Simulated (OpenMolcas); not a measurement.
**Cm⁴⁺ among point charges: CASSCF levels and susceptibility**

Aim: the splitting of the states of Cm⁴⁺ in the field of 8 point charges, its lowest levels with spin-orbit coupling and its magnetic susceptibility.

Method: state-averaged CASSCF, spin-orbit coupling by RASSI with atomic mean-field integrals. Code: OpenMolcas 26.06.

### Step 1. The system

- Species: Cm⁴⁺ (curium, Z = 96, 92 electrons)
- Basis: ANO-RCC-VDZP [8s7p5d3f1g], 84 functions
- Scalar Hamiltonian: DKH2, point nucleus
- Inactive shells: 1s 2s 2p 3s 3p 3d 4s 4p 4d 4f 5s 5p 5d 6s 6p
- Active space: 6 electrons in 7 orbitals (5f)
- Some configurations of this space: 5f6
- Orbitals: optimised for the highest spin of each parity, averaged over all roots

Outer shells as boxes (Hund's rule):

5f6
```
5f [↑ ][↑ ][↑ ][↑ ][↑ ][↑ ][  ]
```

The ion sits among 8 point charges of -1 e arranged as a hexagonal bipyramid (D6h), 2.96 Å from the ion, with the axial distance 3.434 Å.

Each step is its own input file, run in one work folder so that later steps find the files of earlier ones. Labels, J, g values, rates, χT and fits are worked out afterwards by a script from the matrices that RASSI stores. The input lists half of the charges; inversion (Group=XYZ) makes the rest.

### Step 2. One- and two-electron integrals

File a.inp:

```
&GATEWAY
Coord
1

Cm 0.0 0.0 0.0
Basis=ANO-RCC-VDZP
Group=XYZ
NoMove
AngMom=0.0 0.0 0.0
AMFI
XField
4 Angstrom 0
2.960000 0.000000 0.000000 -1.000000
1.480000 2.563435 0.000000 -1.000000
1.480000 -2.563435 0.000000 -1.000000
0.000000 0.000000 3.433600 -1.000000
&SEWARD
```

What it wrote:

```text
Basis set label: CM.ANO-RCC...8S7P5D3F1G.

      Electronic valence basis set:
      ------------------
      Associated Effective Charge  96.000000 au
      Associated Actual Charge     96.000000 au
      Nuclear Model: Point charge

      Shell  nPrim  nBasis  Cartesian Spherical Contaminant
         s      26       8        X
         p      23       7        X
         d      17       5                 X
         f      13       3                 X
         g       5       1                 X
                  Relativistic Douglas-Kroll-Hess integrals:
                    - DKH order of Hamiltonian: 2
                    - DKH order of Properties : 0
                  Atomic mean-field integrals
```

### Step 3. CASSCF: septets of even parity, 7 roots

File a.inp:

```
&RASSCF
FileOrb=start.orb
Symmetry=1
Spin=7
nActEl=6 0 0
Inactive=21 22
Ras2=0 7
CIRoot=7 7 1
SDav=7
CIMx=300
Iter=120 100
PrWF=0.3
OrbListing=Nothing
MaxOrb=0
>>> COPY $Project.JobIph JOB001
```

start.orb holds the contracted functions of the basis, ordered by shell, or the orbitals of the step before.

What it wrote, cut to the lines that bear on the results:

```text
[...]
      Number of active orbitals                  7
[...]
      Spin quantum number                      3.0
[...]
      Active orbitals                            0   7
[...]
      Number of CSFs                             7
      Number of root(s) required                 7
[...]
      Convergence after  9 iterations
[...]
      Natural orbitals and occupation numbers for root  1
      sym 2:  -0.000000   1.000000   1.000000   1.000000   1.000000   1.000000   1.000000
      Natural orbitals and occupation numbers for root  2
      sym 2:   0.000000   1.000000   1.000000   1.000000   1.000000   1.000000   1.000000
      Natural orbitals and occupation numbers for root  3
      sym 2:   1.000000  -0.000000   1.000000   1.000000   1.000000   1.000000   1.000000
::    RASSCF root number  1 Total energy: -31194.03352880
::    RASSCF root number  2 Total energy: -31194.03329195
::    RASSCF root number  3 Total energy: -31194.02941621
::    RASSCF root number  4 Total energy: -31194.02941621
::    RASSCF root number  5 Total energy: -31194.02797087
::    RASSCF root number  6 Total energy: -31194.02797087
::    RASSCF root number  7 Total energy: -31194.02756483
```

### Step 4. Reference wave functions, quintets of even parity, 140 roots

File a.inp:

```
&RASSCF
FileOrb=start.orb
Symmetry=1
Spin=5
nActEl=6 0 0
Inactive=21 22
Ras2=0 7
CIRoot=140 140 1
SDav=140
CIMx=300
Iter=120 100
PrWF=0.3
OrbListing=Nothing
MaxOrb=0
CIOnly
>>> COPY $Project.JobIph JOB002
```

What it wrote, cut to the lines that bear on the results:

```text
[...]
      Number of active orbitals                  7
[...]
      Spin quantum number                      2.0
[...]
      Active orbitals                            0   7
[...]
      Number of CSFs                           140
      Number of root(s) required               140
[...]
      Natural orbitals and occupation numbers for root  1
      sym 2:   0.750824   0.832655   0.905523   0.920150   0.903394   0.913031   0.774422
      Natural orbitals and occupation numbers for root  2
      sym 2:   0.750847   0.913089   0.904320   0.920098   0.904609   0.832651   0.774387
      Natural orbitals and occupation numbers for root  3
      sym 2:   0.924042   0.882064   0.789332   0.770883   0.806874   0.914058   0.912748
::    RASSCF root number  1 Total energy: -31193.93877189
::    RASSCF root number  2 Total energy: -31193.93877189
::    RASSCF root number  3 Total energy: -31193.93842256
[...]
::    RASSCF root number 27 Total energy: -31193.92157931
::    RASSCF root number 28 Total energy: -31193.92157931
::    RASSCF root number 29 Total energy: -31193.92128044
::    RASSCF root number 30 Total energy: -31193.92128044
```

CIOnly: the orbitals of an earlier block are kept, and only the CI is solved.

### Step 5. Reference wave functions, triplets of even parity, 162 roots

File a.inp:

```
&RASSCF
FileOrb=start.orb
Symmetry=1
Spin=3
nActEl=6 0 0
Inactive=21 22
Ras2=0 7
CIRoot=162 162 1
SDav=588
CIMx=300
Iter=120 100
PrWF=0.3
OrbListing=Nothing
MaxOrb=0
CIOnly
>>> COPY $Project.JobIph JOB003
```

What it wrote, cut to the lines that bear on the results:

```text
[...]
      Number of active orbitals                  7
[...]
      Spin quantum number                      1.0
[...]
      Active orbitals                            0   7
[...]
      Number of CSFs                           588
      Number of root(s) required               162
[...]
      Natural orbitals and occupation numbers for root  1
      sym 2:   0.813420   0.864305   0.867914   0.876260   0.867914   0.864305   0.845880
      Natural orbitals and occupation numbers for root  2
      sym 2:   0.800492   0.869596   0.870250   0.882063   0.862435   0.869848   0.845316
      Natural orbitals and occupation numbers for root  3
      sym 2:   0.800513   0.870127   0.862513   0.882052   0.870234   0.869329   0.845232
::    RASSCF root number  1 Total energy: -31193.86217029
::    RASSCF root number  2 Total energy: -31193.86200313
::    RASSCF root number  3 Total energy: -31193.86200313
[...]
::    RASSCF root number 27 Total energy: -31193.85657236
::    RASSCF root number 28 Total energy: -31193.85657236
::    RASSCF root number 29 Total energy: -31193.85654750
::    RASSCF root number 30 Total energy: -31193.85653829
```

CIOnly: the orbitals of an earlier block are kept, and only the CI is solved.

### Step 6. CASSCF: singlets of even parity, 162 roots

File a.inp:

```
&RASSCF
FileOrb=start.orb
Symmetry=1
Spin=1
nActEl=6 0 0
Inactive=21 22
Ras2=0 7
CIRoot=162 162 1
SDav=490
CIMx=300
Iter=120 100
PrWF=0.3
OrbListing=Nothing
MaxOrb=0
CIOnly
>>> COPY $Project.JobIph JOB004
```

What it wrote, cut to the lines that bear on the results:

```text
[...]
      Number of active orbitals                  7
[...]
      Spin quantum number                      0.0
[...]
      Active orbitals                            0   7
[...]
      Number of CSFs                           490
      Number of root(s) required               162
[...]
      Natural orbitals and occupation numbers for root  1
      sym 2:   0.526403   1.084737   0.755318   1.094409   0.755318   1.084737   0.699078
      Natural orbitals and occupation numbers for root  2
      sym 2:   0.448490   1.051494   0.829989   1.003951   0.986658   1.140938   0.538479
      Natural orbitals and occupation numbers for root  3
      sym 2:   0.389573   1.078473   0.989359   1.127590   0.775658   0.990321   0.649027
::    RASSCF root number  1 Total energy: -31193.82897240
::    RASSCF root number  2 Total energy: -31193.82892474
::    RASSCF root number  3 Total energy: -31193.82892474
[...]
::    RASSCF root number 27 Total energy: -31193.82172833
::    RASSCF root number 28 Total energy: -31193.82172758
::    RASSCF root number 29 Total energy: -31193.82172758
::    RASSCF root number 30 Total energy: -31193.82172615
```

CIOnly: the orbitals of an earlier block are kept, and only the CI is solved.

### Step 7. State interaction with spin-orbit coupling

File a.inp:

```
&RASSI
NrOfJobIphs=3 7 88 74
1 2 3 4 5 6 7
1 2 3 4 5 6 7 8 9 10 11 12 13 14 15 16 17 18 19 20 21 22 23 24 25 26 27
28 29 30 31 32 33 34 35 36 37 38 39 40 41 42 43 44 45 46 47 48 49 50 51
52 53 54 55 56 57 58 59 60 61 62 63 64 65 66 67 68 69 70 71 72 73 74 75
76 77 78 79 80 81 82 83 84 85 86 87 88
1 2 3 4 5 6 7 8 9 10 11 12 13 14 15 16 17 18 19 20 21 22 23 24 25 26 27
28 29 30 31 32 33 34 35 36 37 38 39 40 41 42 43 44 45 46 47 48 49 50 51
52 53 54 55 56 57 58 59 60 61 62 63 64 65 66 67 68 69 70 71 72 73 74
IphNames
JOB001
JOB002
JOB003
EJob
SpinOrbit
DIPRint=1.0
SOCoupling=1000.0
Subsets=2
Property=9
'ANGMOM' 1 'ANGMOM' 2 'ANGMOM' 3 'MLTPL  1' 1 'MLTPL  1' 2 'MLTPL  1' 3
'AMFI' 1 'AMFI' 2 'AMFI' 3
SOProperty=3
'ANGMOM' 1 'ANGMOM' 2 'ANGMOM' 3
```

What it wrote:

```text
SPIN-FREE ENERGIES:
  (Shifted by EMIN (a.u.) =     -31194.0335288048)

 SF State       Relative EMIN(au)   Rel lowest level(eV)    D:o, cm**(-1)      L_eff

     1             0.0000000000        0.0000000000              0.0000         3.0
     2             0.0002368541        0.0064451275             51.9835         3.0
     3             0.0041125959        0.1119094365            902.6105         3.0
     4             0.0041125959        0.1119094365            902.6105         3.0
     5             0.0055579389        0.1512392209           1219.8266         3.0
     6             0.0055579389        0.1512392209           1219.8266         3.0
     7             0.0059639787        0.1622881269           1308.9420         3.0
     8             0.0947569122        2.5784669369          20796.7384         2.0
     9             0.0947569122        2.5784669369          20796.7384         2.0
    10             0.0951062472        2.5879728275          20873.4085         2.0
    11             0.0951062472        2.5879728275          20873.4085         2.0
    12             0.0955652474        2.6004628585          20974.1474         2.0
    13             0.1055787226        2.8729433996          23171.8512         8.0
    14             0.1055787226        2.8729433996          23171.8512         8.0
    15             0.1055852942        2.8731222221          23173.2935         8.0
    16             0.1055852942        2.8731222221          23173.2935         8.0
    17             0.1056557438        2.8750392528          23188.7554         8.0
    18             0.1057606740        2.8778945499          23211.7849         8.0
    19             0.1057752777        2.8782919366          23214.9901         8.0
    20             0.1057896600        2.8786832991          23218.1466         8.0
    21             0.1058526148        2.8803963856          23231.9636         8.0
    22             0.1058526148        2.8803963856          23231.9636         8.0
    23             0.1059484842        2.8830051256          23253.0045         8.0
    24             0.1059484842        2.8830051256          23253.0045         8.0
    25             0.1059942433        2.8842502943          23263.0475         8.0
    26             0.1063683955        2.8944314951          23345.1644         8.0
    27             0.1063683955        2.8944314951          23345.1644         8.0
    28             0.1075453234        2.9264573352          23603.4702         8.0
    29             0.1075453234        2.9264573352          23603.4702         8.0
    30             0.1096624132        2.9840662829          24068.1177         4.0
    31             0.1096624132        2.9840662829          24068.1177         4.0
    32             0.1110987627        3.0231513438          24383.3600         4.0
    33             0.1111638262        3.0249218119          24397.6398         4.0
    34             0.1119494960        3.0463009764          24570.0744         4.0
    35             0.1119494960        3.0463009764          24570.0744         4.0
    36             0.1122483611        3.0544335093          24635.6677         4.0
    37             0.1122483611        3.0544335093          24635.6677         4.0
    38             0.1123126130        3.0561818938          24649.7693         4.0
    39             0.1251420783        3.4052894288          27465.5115         5.0
    40             0.1251420783        3.4052894288          27465.5115         5.0
Eigenvalues of complex Hamiltonian:
   -----------------------------------
  (Shifted by EMIN (a.u.) =     -31194.0335288048)

 SO State       Relative EMIN(au)   Rel lowest level(eV)    D:o, cm**(-1)     J-value

     1            -0.0717529512        0.0000000000              0.0000         0.1
     2            -0.0616107244        0.2759840498           2225.9615         1.0
     3            -0.0575499466        0.3864834430           3117.1992         0.7
     4            -0.0575499464        0.3864834494           3117.1992         0.7
     5            -0.0440623675        0.7534991673           6077.3806         2.0
     6            -0.0429314072        0.7842741653           6325.5977         1.8
     7            -0.0429314070        0.7842741721           6325.5978         1.8
     8            -0.0415099612        0.8229536812           6637.5691         1.1
     9            -0.0415099613        0.8229536789           6637.5691         1.1
    10            -0.0290805456        1.1611753116           9365.5105         3.0
    11            -0.0286748870        1.1722138445           9454.5423         2.9
    12            -0.0286748867        1.1722138512           9454.5423         2.9
    13            -0.0285654526        1.1751917048           9478.5603         1.5
    14            -0.0284622547        1.1779998626           9501.2096         1.5
    15            -0.0284375454        1.1786722367           9506.6327         2.4
    16            -0.0284375455        1.1786722357           9506.6327         2.4
    17            -0.0185300814        1.4482680659          11681.0697         1.7
    18            -0.0185300814        1.4482680660          11681.0697         1.7
    19            -0.0171131467        1.4868248238          11992.0509         4.0
    20            -0.0170853601        1.4875809367          11998.1494         3.9
    21            -0.0170853602        1.4875809348          11998.1494         3.9
    22            -0.0170524194        1.4884772985          12005.3791         3.5
    23            -0.0170524195        1.4884772965          12005.3790         3.5
    24            -0.0169335984        1.4917105823          12031.4572         2.9
    25            -0.0168360121        1.4943660409          12052.8750         2.9
    26            -0.0098707135        1.6839014714          13581.5813         2.0
    27            -0.0098707135        1.6839014715          13581.5813         2.0
    28            -0.0086779067        1.7163593974          13843.3721         3.3
    29            -0.0086779067        1.7163593974          13843.3721         3.3
    30            -0.0074613129        1.7494646007          14110.3836         4.1
    31            -0.0074438942        1.7499385896          14114.2066         4.1
    32            -0.0069570231        1.7631870277          14221.0624         4.6
    33            -0.0069570230        1.7631870286          14221.0624         4.6
    34            -0.0067884027        1.7677754206          14258.0703         5.0
    35            -0.0067848156        1.7678730303          14258.8576         4.9
    36            -0.0067848157        1.7678730288          14258.8576         4.9
    37            -0.0038980908        1.8464248140          14892.4205         2.0
    38            -0.0038888515        1.8466762303          14894.4483         2.0
    39            -0.0016757896        1.9068967113          15380.1592         3.5
    40            -0.0016757896        1.9068967113          15380.1592         3.5
    41            -0.0003122596        1.9440002517          15679.4194         4.6
Weights of the five most important spin-orbit-free states for each spin-orbit state.

 SO State  Total energy (au)           Spin-free states, spin, and weights
 -------------------------------------------------------------------------------------------------------
    1        -0.071753       1 3.0  0.1157    2 3.0  0.1146    8 2.0  0.0827    9 2.0  0.0827    3 3.0  0.0736
    2        -0.061611       1 3.0  0.2539    2 3.0  0.2515    9 2.0  0.1099    8 2.0  0.1099    3 3.0  0.0764
    3        -0.057550       5 3.0  0.1789    7 3.0  0.1136   10 2.0  0.1085    3 3.0  0.0999    4 3.0  0.0998
    4        -0.057550       6 3.0  0.1789    7 3.0  0.1136   11 2.0  0.1085    4 3.0  0.0999    3 3.0  0.0998
    5        -0.044062       1 3.0  0.2289    2 3.0  0.2275    7 3.0  0.1560    5 3.0  0.0993    6 3.0  0.0993
    6        -0.042931       3 3.0  0.1556    4 3.0  0.1552    1 3.0  0.1509    2 3.0  0.1489    6 3.0  0.0826
    7        -0.042931       4 3.0  0.1556    3 3.0  0.1552    1 3.0  0.1509    2 3.0  0.1489    5 3.0  0.0826
    8        -0.041510       4 3.0  0.2401    6 3.0  0.1249    5 3.0  0.1247    7 3.0  0.1219    1 3.0  0.1094
    9        -0.041510       3 3.0  0.2401    5 3.0  0.1249    6 3.0  0.1247    7 3.0  0.1219    1 3.0  0.1094
   10        -0.029081       3 3.0  0.1759    4 3.0  0.1759    5 3.0  0.1451    6 3.0  0.1451    1 3.0  0.1225
   11        -0.028675       5 3.0  0.1893    3 3.0  0.1629    4 3.0  0.1629    1 3.0  0.1315    2 3.0  0.1294
   12        -0.028675       6 3.0  0.1893    4 3.0  0.1629    3 3.0  0.1629    1 3.0  0.1315    2 3.0  0.1294
```

Time for these steps: 98 s (1 thread, shared host).

Spin-free states:

```
  state  degeneracy  E (cm-1)  free-ion L (%)
 septet           1         0         F (100)
 septet           1        52         F (100)
 septet           2       903         F (100)
 septet           2      1220         F (100)
 septet           1      1309         F (100)
quintet           2     20797         D (100)
quintet           2     20873         D (100)
quintet           1     20974         D (100)
quintet           2     23172         L (100)
quintet           2     23173         L (100)
quintet           1     23189         L (100)
quintet           1     23212         L (100)
quintet           1     23215         L (100)
quintet           1     23218         L (100)
quintet           2     23232         L (100)
quintet           2     23253         L (100)
quintet           1     23263         L (100)
quintet           2     23345         L (100)
quintet           2     23603         L (100)
quintet           2     24068         G (100)
quintet           1     24383          G (99)
quintet           1     24398          G (99)
quintet           2     24570          G (99)
quintet           2     24636         G (100)
```

With spin-orbit coupling:

```csv
E (cm-1),Degeneracy,2S+1,J,abs mJ (%),g
0.0,1,7,0.09,0 (100),
2226,1,7,1.03,0 (100),
3117,2,7,1.05,1 (100),0.00 0.00 2.24
6077,1,7,1.99,0 (100),
6326,2,7,2.02,1 (100),0.00 0.00 2.95
6638,2,7,2.07,2 (100),0.00 0.00 4.99
9366,1,7,2.99,0 (100),
9455,2,7,3.00,1 (100),0.00 0.00 3.09
9479,1,7,3.10,3 (100),
9501,1,7,3.09,3 (100),
9507,2,7,3.01,2 (100),0.00 0.00 5.99
11681,2,7,4.07,4 (100),0.00 0.00 11.17
11992,1,7,3.99,0 (100),
11998,2,7,3.99,1 (100),0.00 0.00 3.18
12005,2,7,4.00,2 (100),0.00 0.00 6.02
12031,1,7,4.02,3 (100),
12053,1,7,4.02,3 (100),
13582,2,7,5.08,5 (100),0.00 0.00 14.19
13843,2,7,5.01,4 (100),0.00 0.00 11.82
14110,1,7,4.97,3 (100),
14114,1,7,4.97,3 (100),
14221,2,7,4.97,2 (100),0.00 0.00 6.35
14258,1,7,5.00,0 (100),
14259,2,7,4.99,1 (100),0.00 0.00 3.19
```

The table of states holds 24 of 109 computed; the rest, higher up, is left out. Principal g values are given for doublets only; a zero marks a field direction without first-order Zeeman splitting.

Powder χT (cm³ K/mol): 0.00 at 2 K, 0.00 at 5 K, 0.01 at 10 K, 0.01 at 20 K, 0.03 at 50 K, 0.06 at 100 K, 0.09 at 150 K, 0.12 at 200 K, 0.15 at 250 K, 0.18 at 300 K.

Orbitals of the lowest block (energies include the constant potential of the surroundings):

```
shell     space  energy (hartree)  mean occupation  ⟨r²⟩ (bohr²)
   1s  inactive        -4726.0653            2.000      0.000203
   2s  inactive         -906.7472            2.000       0.00336
   2p  inactive         -750.1739            6.000       0.00305
   3s  inactive         -235.6609            2.000        0.0219
   3p  inactive         -191.8744            6.000        0.0237
   3d  inactive         -152.8356           10.000        0.0201
   4s  inactive          -63.4965            2.000         0.101
   4p  inactive          -48.9218            6.000         0.117
   4d  inactive          -33.9541           10.000         0.128
   4f  inactive          -18.8060           14.000         0.125
   5s  inactive          -15.1367            2.000         0.427
   5p  inactive          -10.4106            6.000         0.536
   5d  inactive           -5.1902           10.000         0.737
   5f      RAS2                              6.000          1.51
   6s  inactive           -2.4975            2.000          2.05
   6p  inactive           -1.1887            6.000          2.88
```

### Step 8. Results

| quantity | value |
| --- | --- |
| method | CASSCF |
| spin-free ground state | septet, 1-fold in its orbital part |
| first state of the same spin within the active space | septet at 52 cm⁻¹ |
| lowest level | 1-fold |
| next level | 2226.0 cm⁻¹ |
| χT at 300 K | 0.18 cm³ K/mol |
| effective moment at 300 K | 1.19 μB |

**Reading.** The spin-free ground state (septet) comes to 100 % from free-ion F terms and keeps the highest spin of the shell. The quintets, triplets, singlets rest on orbitals optimised for another spin in at least one step, which raises them against the optimised states. Not all states of the active space went into the spin-orbit step. High states of lower spin are left out of the spin-orbit mixing, so the order of close 5f levels may be wrong. This is an electrostatic model: the charges have no orbitals.

The OpenMolcas run behind this needed 98 s of wall time on one thread (processor not recorded).
